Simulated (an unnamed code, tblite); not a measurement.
**The cluster C4B2: charged states by level of theory**

What does removing or adding an electron cost or gain for the cluster C4B2? Each charged state is run at several levels.

Computed with the unnamed code, Gaussian basis. Level: as each input shows.

The runs, in order: charge +1 doublet, at the geometry of the singlet (PBE0-D4/def2-TZVP, PBE-D4/def2-TZVP, r2SCAN-D4/def2-TZVP, CCSD(T)/def2-TZVPP); charge -1 doublet, at the geometry of the singlet (PBE0-D4/def2-TZVPD, PBE-D4/def2-TZVPD, r2SCAN-D4/def2-TZVPD); charge -1 doublet, relaxed (PBE0-D4/def2-TZVPD, PBE-D4/def2-TZVPD); the starting singlet's energies come from earlier runs.

### Step 1. The relaxed structure

The singlet was relaxed beforehand with r2SCAN-D4/def2-SVP. At that level it is the lowest of the isomers that a small search found.

6 atoms, charge 0, spin multiplicity 1.

Atoms are counted from 1 here; the program's logs count them from 0.

Bond lengths: B1–C5 1.382 Å, B1–C6 1.464 Å, B2–C3 1.555 Å, C3–C6 1.241 Å, C4–C5 1.293 Å. Angles: C5–B1–C6 179.8°, B2–C3–C6 166.3°, B1–C5–C4 179.7°, B1–C6–C3 179.3°.

Geometry (Å):

```
B     0.50111   -0.35586   -0.38222
B    -2.44969    1.72328    1.82944
C    -1.23113    0.98937    1.20037
C     2.22663   -1.68571   -1.93402
C     1.39486   -1.04287   -1.18198
C    -0.44178    0.37180    0.46842
```

### Step 2. Charge +1 doublet at the fixed geometry, first pass, PBE0-D4/def2-SVP

Contents of in.yaml:

```yaml
crystal:
  periodic: [false, false, false]
  atoms:
    - {symbol: B, position_ang: [0.501107, -0.355857, -0.382221]}
    - {symbol: B, position_ang: [-2.449686, 1.723277, 1.829444]}
    - {symbol: C, position_ang: [-1.231134, 0.989366, 1.200374]}
    - {symbol: C, position_ang: [2.226630, -1.685705, -1.934024]}
    - {symbol: C, position_ang: [1.394859, -1.042866, -1.181984]}
    - {symbol: C, position_ang: [-0.441776, 0.371796, 0.468420]}
basis:
  gaussian: {orbitals: def2-SVP}
total_charge: 1
magnetization: {spin_polarized: true, initial_magnetization: 1}
hamiltonian: {xc: pbe0, dispersion: d4}
output: {orbitals: {seedname: orbitals}}
```

On the command line:

```
> dft run in.yaml --threads 4 --pin off --events-out ev --progress --plain --max-ram 3916MiB
```

Log:

```text
Functional definition: PBE0
  name "PBE0"
  cite "Adamo & Barone, J. Chem. Phys. 110, 6158 (1999) doi:10.1063/1.478522"
  cite "Perdew, Burke & Ernzerhof, Phys. Rev. Lett. 77, 3865 (1996) doi:10.1103/PhysRevLett.77.3865"
  parent pbe
  parameter a = 0.25
  parameter kappa = 0.804
  parameter beta = 0.06672455060314922
  exchange = (1 - a)*pbe_x(kappa = kappa, mu = beta*pi^2/3) + a*exact_x
  correlation = pbe_c(beta = beta)
872 factors; integrals over basis functions are off by at most 7.9e-4 eV
mean field evaluation 1: about -5442.0800 eV, gradient 5.3e1 eV
mean field evaluation 2: about -5073.7225 eV, gradient 1.6e2 eV
mean field evaluation 4: about -5373.1779 eV, gradient 9.5e1 eV
mean field evaluation 8: about -5469.8489 eV, gradient 1.3e0 eV
mean field evaluation 16: about -5470.0663 eV, gradient 6.2e-2 eV
mean field evaluation 32: about -5470.0669 eV, gradient 8.1e-4 eV
mean field evaluation 64: about -5469.9122 eV, gradient 1.1e0 eV
mean field -5470.06688949 eV, -201.0212504441 hartree, gradient 8.7e-6 eV, S^2 0.871700; 8 other end points of the search recorded, 0 dependent functions left out
reference -5470.06691836 eV, -201.0212515052 hartree; 17, 16 occupied and 67, 68 virtual orbitals, 872 factors
Total energy: -5470.17703165 eV, -201.0252980941 hartree
```

It took 2.9 s on 4 threads of Arm Neoverse V2, shared host.

HOMO -12.60 eV, LUMO -10.69 eV (over both spins); ⟨S²⟩ 0.872 (pure: 0.75).

### Step 3. Charge +1 doublet at the fixed geometry, PBE0-D4/def2-TZVP

start.molden holds the orbitals of an earlier run on this state, given as this run's starting guess.

Changes to in.yaml since step 2:

```diff
@@ -10,3 +10,3 @@
 basis:
-  gaussian: {orbitals: def2-SVP}
+  gaussian: {orbitals: def2-TZVP, initial_orbitals: start.molden}
 total_charge: 1
@@ -14,2 +14,3 @@
 hamiltonian: {xc: pbe0, dispersion: d4}
+scf: {omitted_lower_state_checks: [starts]}
 output: {orbitals: {seedname: orbitals}}
```

Launched as before.

Log:

```text
Functional definition: PBE0
  name "PBE0"
  cite "Adamo & Barone, J. Chem. Phys. 110, 6158 (1999) doi:10.1063/1.478522"
  cite "Perdew, Burke & Ernzerhof, Phys. Rev. Lett. 77, 3865 (1996) doi:10.1103/PhysRevLett.77.3865"
  parent pbe
  parameter a = 0.25
  parameter kappa = 0.804
  parameter beta = 0.06672455060314922
  exchange = (1 - a)*pbe_x(kappa = kappa, mu = beta*pi^2/3) + a*exact_x
  correlation = pbe_c(beta = beta)
these checks for a lower state are left out or cut short: starts
1058 factors; their error is unknown
mean field evaluation 1: about -5473.0599 eV, gradient 7.8e1 eV
mean field evaluation 2: about -5475.9244 eV, gradient 2.3e0 eV
mean field evaluation 4: about -5475.9507 eV, gradient 2.7e-1 eV
mean field evaluation 8: about -5475.9509 eV, gradient 7.8e-5 eV
mean field -5475.95089245 eV, -201.2374835646 hartree, gradient 7.9e-6 eV, S^2 0.878363; 0 other end points of the search recorded, 0 dependent functions left out
reference -5475.95092974 eV, -201.2374849349 hartree; 17, 16 occupied and 169, 170 virtual orbitals, 1058 factors
Total energy: -5476.06104303 eV, -201.2415315238 hartree
Checks for a lower state left out: starts
```

It took 6 s on 4 threads of Arm Neoverse V2, shared host; peak memory 0.58 GiB.

Report: HOMO -12.70 eV, LUMO -10.64 eV (over both spins); ⟨S²⟩ 0.878 (pure: 0.75).

### Step 4. Charge +1 doublet at the fixed geometry, PBE-D4/def2-TZVP

Changes to in.yaml since step 3:

```diff
@@ -13,3 +13,3 @@
 magnetization: {spin_polarized: true, initial_magnetization: 1}
-hamiltonian: {xc: pbe0, dispersion: d4}
+hamiltonian: {xc: pbe, dispersion: d4}
 scf: {omitted_lower_state_checks: [starts]}
```

Same command.

Log:

```text
Functional definition: PBE
  name "PBE"
  cite "Perdew, Burke & Ernzerhof, Phys. Rev. Lett. 77, 3865 (1996) doi:10.1103/PhysRevLett.77.3865"
  parent pbe
  parameter kappa = 0.804
  parameter beta = 0.06672455060314922
  exchange = pbe_x(kappa = kappa, mu = beta*pi^2/3)
  correlation = pbe_c(beta = beta)
these checks for a lower state are left out or cut short: starts
1058 factors; their error is unknown
mean field evaluation 1: about -5476.0048 eV, gradient 6.0e0 eV
mean field evaluation 2: about -5476.1376 eV, gradient 2.6e-1 eV
mean field evaluation 4: about -5476.1481 eV, gradient 8.6e-1 eV
mean field evaluation 8: about -5476.1671 eV, gradient 1.9e-1 eV
mean field evaluation 16: about -5476.1705 eV, gradient 8.9e-3 eV
mean field -5476.17051439 eV, -201.2455545220 hartree, gradient 4.1e-6 eV, S^2 0.777738; 0 other end points of the search recorded, 0 dependent functions left out
reference -5476.17056207 eV, -201.2455562745 hartree; 17, 16 occupied and 169, 170 virtual orbitals, 1058 factors
Total energy: -5476.30068430 eV, -201.2503381781 hartree
Checks for a lower state left out: starts
```

Run time: 3.2 s. Hardware: 4 threads of Arm Neoverse V2, shared host.

Report: HOMO -11.75 eV, LUMO -11.70 eV (over both spins); ⟨S²⟩ 0.778 (pure: 0.75).

### Step 5. Charge +1 doublet at the fixed geometry, r2SCAN-D4/def2-TZVP

Changes to in.yaml since step 4:

```diff
@@ -13,3 +13,3 @@
 magnetization: {spin_polarized: true, initial_magnetization: 1}
-hamiltonian: {xc: pbe, dispersion: d4}
+hamiltonian: {xc: r2scan, dispersion: d4}
 scf: {omitted_lower_state_checks: [starts]}
```

The command is unchanged.

Log, shortened:

```text
Functional definition: r2SCAN
  name "r2SCAN"
  cite "Furness, Kaplan, Ning, Perdew & Sun, J. Phys. Chem. Lett. 11, 8208 (2020) doi:10.1021/acs.jpclett.0c02405"
  cite "Furness, Kaplan, Ning, Perdew & Sun, J. Phys. Chem. Lett. 11, 9248 (2020) doi:10.1021/acs.jpclett.0c03077"
  parent r2scan
[...]
1058 factors; their error is unknown
[...]
mean field -5480.15955020 eV, -201.3921488844 hartree, gradient 9.6e-6 eV, S^2 1.054126; 0 other end points of the search recorded, 0 dependent functions left out
reference -5480.15956848 eV, -201.3921495563 hartree; 17, 16 occupied and 169, 170 virtual orbitals, 1058 factors
Total energy: -5480.19167343 eV, -201.3933293913 hartree
Checks for a lower state left out: starts
```

It took 33 s on 4 threads of Arm Neoverse V2, shared host.

HOMO -11.72 eV, LUMO -11.19 eV (over both spins); ⟨S²⟩ 1.054 (pure: 0.75). Doubts: spin contamination.

### Step 6. Charge +1 doublet at the fixed geometry, CCSD(T)/def2-TZVPP

Changes to in.yaml since step 5:

```diff
@@ -10,7 +10,7 @@
 basis:
-  gaussian: {orbitals: def2-TZVP, initial_orbitals: start.molden}
+  gaussian: {orbitals: def2-TZVPP, initial_orbitals: start.molden}
 total_charge: 1
 magnetization: {spin_polarized: true, initial_magnetization: 1}
-hamiltonian: {xc: r2scan, dispersion: d4}
-scf: {omitted_lower_state_checks: [starts]}
+correlation: {method: ccsd_t}
+scf: {omitted_lower_state_checks: [starts, cluster_reference]}
 output: {orbitals: {seedname: orbitals}}
```

Launched as before.

Log, shortened:

```text
Functional definition: HF
  name "HF"
  cite "Fock, Z. Phys. 61, 126 (1930) doi:10.1007/BF01340294"
  parent pbe
[...]
1178 factors; integrals over basis functions are off by at most 5.3e-4 eV
[...]
mean field -5450.31458115 eV, -200.2953665014 hartree, gradient 1.2e-8 eV, S^2 1.903120; 0 other end points of the search recorded, 0 dependent functions left out
6 core orbitals not correlated: weight in the atoms' cores, before any rotation towards them, 1.000 or more for the frozen orbitals, at most 0.000 for the correlated occupied ones
reference -5450.31458115 eV, -200.2953665014 hartree; 11, 10 occupied and 169, 170 virtual orbitals, 1178 factors
second order -16.71260750 eV of doubles, -0.00000000 eV of singles
cycle   1  -16.95057317 eV  change   -2.4e-1 eV  update   1.7e-1
[...]
cycle  18  -18.37121333 eV  change    4.5e-6 eV  update   2.6e-5
perturbative correction -1.37680107 eV, -0.0505965062 hartree
Total energy: -5470.06259555 eV, -201.0210926450 hartree
Checks for a lower state left out: starts, cluster_reference
```

Run time: 7.8 min. Hardware: 4 threads of Arm Neoverse V2, shared host; peak memory 2.2 GiB.

Report: Hartree-Fock HOMO -14.94 eV, LUMO -6.77 eV (over both spins); ⟨S²⟩ 1.903 (pure: 0.75); T1 0.074. Doubts: large T1 diagnostic, spin contamination.

### Step 7. Vertical ionisation energy

Charged state less starting state, singlet to doublet; the starting state's energies are those of its earlier runs.

| level | vertical ionisation energy (eV) | time |
| --- | --- | --- |
| HF/def2-TZVPP† | +8.26 |  |
| PBE-D4/def2-TZVP | +9.15 | 4.3 s |
| r2SCAN-D4/def2-TZVP† | +9.08 | 35 s |
| PBE0-D4/def2-TZVP | +9.39 | 7.3 s |
| MP2/def2-TZVPP† | +10.96 |  |
| CCSD/def2-TZVPP† | +9.88 |  |
| CCSD(T)/def2-TZVPP† | +9.92 | 8.3 min |

Times add the two runs; a level without a time comes out of a correlated run. † marks a level with a doubtful state (flagged, unstable, out of aufbau order, or strongly spin-contaminated); such levels are left out of the summary. CCSD(T)/def2-TZVPP is no safe reference here (large T1 diagnostic, spin contamination).

Beside −ε(HOMO) of the starting state:

| level | −ε(HOMO) (eV) | by difference (eV) | mismatch (eV) |
| --- | --- | --- | --- |
| PBE-D4/def2-TZVP | 6.27 | 9.15 | -2.88 |
| PBE0-D4/def2-TZVP | 7.56 | 9.39 | -1.83 |

### Step 8. Charge -1 doublet at the fixed geometry, first pass, PBE0-D4/def2-SVP

Changes to in.yaml since step 6:

```diff
@@ -10,7 +10,6 @@
 basis:
-  gaussian: {orbitals: def2-TZVPP, initial_orbitals: start.molden}
-total_charge: 1
+  gaussian: {orbitals: def2-SVP}
+total_charge: -1
 magnetization: {spin_polarized: true, initial_magnetization: 1}
-correlation: {method: ccsd_t}
-scf: {omitted_lower_state_checks: [starts, cluster_reference]}
+hamiltonian: {xc: pbe0, dispersion: d4}
 output: {orbitals: {seedname: orbitals}}
```

Launched as before.

Log, shortened:

```text
Functional definition: PBE0
  name "PBE0"
  cite "Adamo & Barone, J. Chem. Phys. 110, 6158 (1999) doi:10.1063/1.478522"
  cite "Perdew, Burke & Ernzerhof, Phys. Rev. Lett. 77, 3865 (1996) doi:10.1103/PhysRevLett.77.3865"
  parent pbe
[...]
872 factors; integrals over basis functions are off by at most 7.9e-4 eV
[...]
mean field -5482.26517304 eV, -201.4695290965 hartree, gradient 4.4e-6 eV, S^2 0.933232; 14 other end points of the search recorded, 0 dependent functions left out
reference -5482.26519920 eV, -201.4695300579 hartree; 18, 17 occupied and 66, 67 virtual orbitals, 872 factors
Total energy: -5482.40856760 eV, -201.4747987493 hartree
```

Wall time 13 s (4 threads of Arm Neoverse V2, shared host).

From the report: HOMO -1.07 eV, LUMO 0.73 eV (over both spins); ⟨S²⟩ 0.933 (pure: 0.75). Doubts: spin contamination.

### Step 9. Charge -1 doublet at the fixed geometry, PBE0-D4/def2-TZVPD

Changes to in.yaml since step 8:

```diff
@@ -10,3 +10,3 @@
 basis:
-  gaussian: {orbitals: def2-SVP}
+  gaussian: {orbitals: def2-TZVPD, initial_orbitals: start.molden}
 total_charge: -1
@@ -14,2 +14,3 @@
 hamiltonian: {xc: pbe0, dispersion: d4}
+scf: {omitted_lower_state_checks: [starts]}
 output: {orbitals: {seedname: orbitals}}
```

Same command.

Log, shortened:

```text
Functional definition: PBE0
  name "PBE0"
  cite "Adamo & Barone, J. Chem. Phys. 110, 6158 (1999) doi:10.1063/1.478522"
  cite "Perdew, Burke & Ernzerhof, Phys. Rev. Lett. 77, 3865 (1996) doi:10.1103/PhysRevLett.77.3865"
  parent pbe
[...]
1026 factors; their error is unknown
[...]
mean field -5488.34976509 eV, -201.6931337298 hartree, gradient 6.5e-6 eV, S^2 0.863949; 0 other end points of the search recorded, 0 dependent functions left out
reference -5488.34980328 eV, -201.6931351334 hartree; 18, 17 occupied and 204, 205 virtual orbitals, 1026 factors
Total energy: -5488.49317168 eV, -201.6984038248 hartree
Checks for a lower state left out: starts
```

Wall time 9 s (4 threads of Arm Neoverse V2, shared host); peak memory 0.7 GiB.

Report: HOMO -1.31 eV, LUMO 0.47 eV (over both spins); ⟨S²⟩ 0.864 (pure: 0.75).

### Step 10. Charge -1 doublet at the fixed geometry, PBE-D4/def2-TZVPD

Changes to in.yaml since step 9:

```diff
@@ -13,3 +13,3 @@
 magnetization: {spin_polarized: true, initial_magnetization: 1}
-hamiltonian: {xc: pbe0, dispersion: d4}
+hamiltonian: {xc: pbe, dispersion: d4}
 scf: {omitted_lower_state_checks: [starts]}
```

The command is unchanged.

Log:

```text
Functional definition: PBE
  name "PBE"
  cite "Perdew, Burke & Ernzerhof, Phys. Rev. Lett. 77, 3865 (1996) doi:10.1103/PhysRevLett.77.3865"
  parent pbe
  parameter kappa = 0.804
  parameter beta = 0.06672455060314922
  exchange = pbe_x(kappa = kappa, mu = beta*pi^2/3)
  correlation = pbe_c(beta = beta)
these checks for a lower state are left out or cut short: starts
1026 factors; their error is unknown
mean field evaluation 1: about -5488.2423 eV, gradient 6.0e0 eV
mean field evaluation 2: about -5488.3605 eV, gradient 1.8e-1 eV
mean field evaluation 4: about -5488.3498 eV, gradient 7.6e-3 eV
mean field evaluation 8: about -5488.3498 eV, gradient 1.2e-5 eV
mean field evaluation 16: about -5488.3498 eV, gradient 1.4e-5 eV
mean field -5488.34980209 eV, -201.6931350897 hartree, gradient 9.5e-6 eV, S^2 0.864060; 0 other end points of the search recorded, 0 dependent functions left out
reference -5488.34985515 eV, -201.6931370394 hartree; 18, 17 occupied and 204, 205 virtual orbitals, 1026 factors
Total energy: -5488.51909975 eV, -201.6993566641 hartree
Checks for a lower state left out: starts
```

Wall time 6.5 s (4 threads of Arm Neoverse V2, shared host).

Report: HOMO -0.56 eV, LUMO -0.33 eV (over both spins); ⟨S²⟩ 0.864 (pure: 0.75).

### Step 11. Charge -1 doublet at the fixed geometry, r2SCAN-D4/def2-TZVPD

Changes to in.yaml since step 10:

```diff
@@ -13,3 +13,3 @@
 magnetization: {spin_polarized: true, initial_magnetization: 1}
-hamiltonian: {xc: pbe, dispersion: d4}
+hamiltonian: {xc: r2scan, dispersion: d4}
 scf: {omitted_lower_state_checks: [starts]}
```

The command is unchanged.

Log, shortened:

```text
Functional definition: r2SCAN
  name "r2SCAN"
  cite "Furness, Kaplan, Ning, Perdew & Sun, J. Phys. Chem. Lett. 11, 8208 (2020) doi:10.1021/acs.jpclett.0c02405"
  cite "Furness, Kaplan, Ning, Perdew & Sun, J. Phys. Chem. Lett. 11, 9248 (2020) doi:10.1021/acs.jpclett.0c03077"
  parent r2scan
[...]
1026 factors; their error is unknown
[...]
mean field -5492.40523885 eV, -201.8421696418 hartree, gradient 6.5e-6 eV, S^2 1.103698; 0 other end points of the search recorded, 0 dependent functions left out
reference -5492.40526506 eV, -201.8421706051 hartree; 18, 17 occupied and 204, 205 virtual orbitals, 1026 factors
Total energy: -5492.44720566 eV, -201.8437118937 hartree
Checks for a lower state left out: starts
```

Wall time 16 s (4 threads of Arm Neoverse V2, shared host); peak memory 0.56 GiB.

HOMO -0.73 eV, LUMO -0.05 eV (over both spins); ⟨S²⟩ 1.104 (pure: 0.75). Doubts: spin contamination.

### Step 12. Vertical electron affinity

Starting state less charged state (positive: the electron is bound), singlet to doublet; the starting state's energies are those of its earlier runs.

| level | vertical electron affinity (eV) | time |
| --- | --- | --- |
| PBE-D4/def2-TZVPD | +3.05 | 8.1 s |
| r2SCAN-D4/def2-TZVPD† | +3.17 | 19 s |
| PBE0-D4/def2-TZVPD | +3.03 | 11 s |

Times add the two runs; a level without a time comes out of a correlated run. † marks a level with a doubtful state (flagged, unstable, out of aufbau order, or strongly spin-contaminated); such levels are left out of the summary.

Beside −ε(LUMO) of the starting state:

| level | −ε(LUMO) (eV) | by difference (eV) | mismatch (eV) |
| --- | --- | --- | --- |
| PBE-D4/def2-TZVPD | 5.50 | 3.05 | +2.45 |
| PBE0-D4/def2-TZVPD | 4.70 | 3.03 | +1.67 |

[end of part 1 of 2]
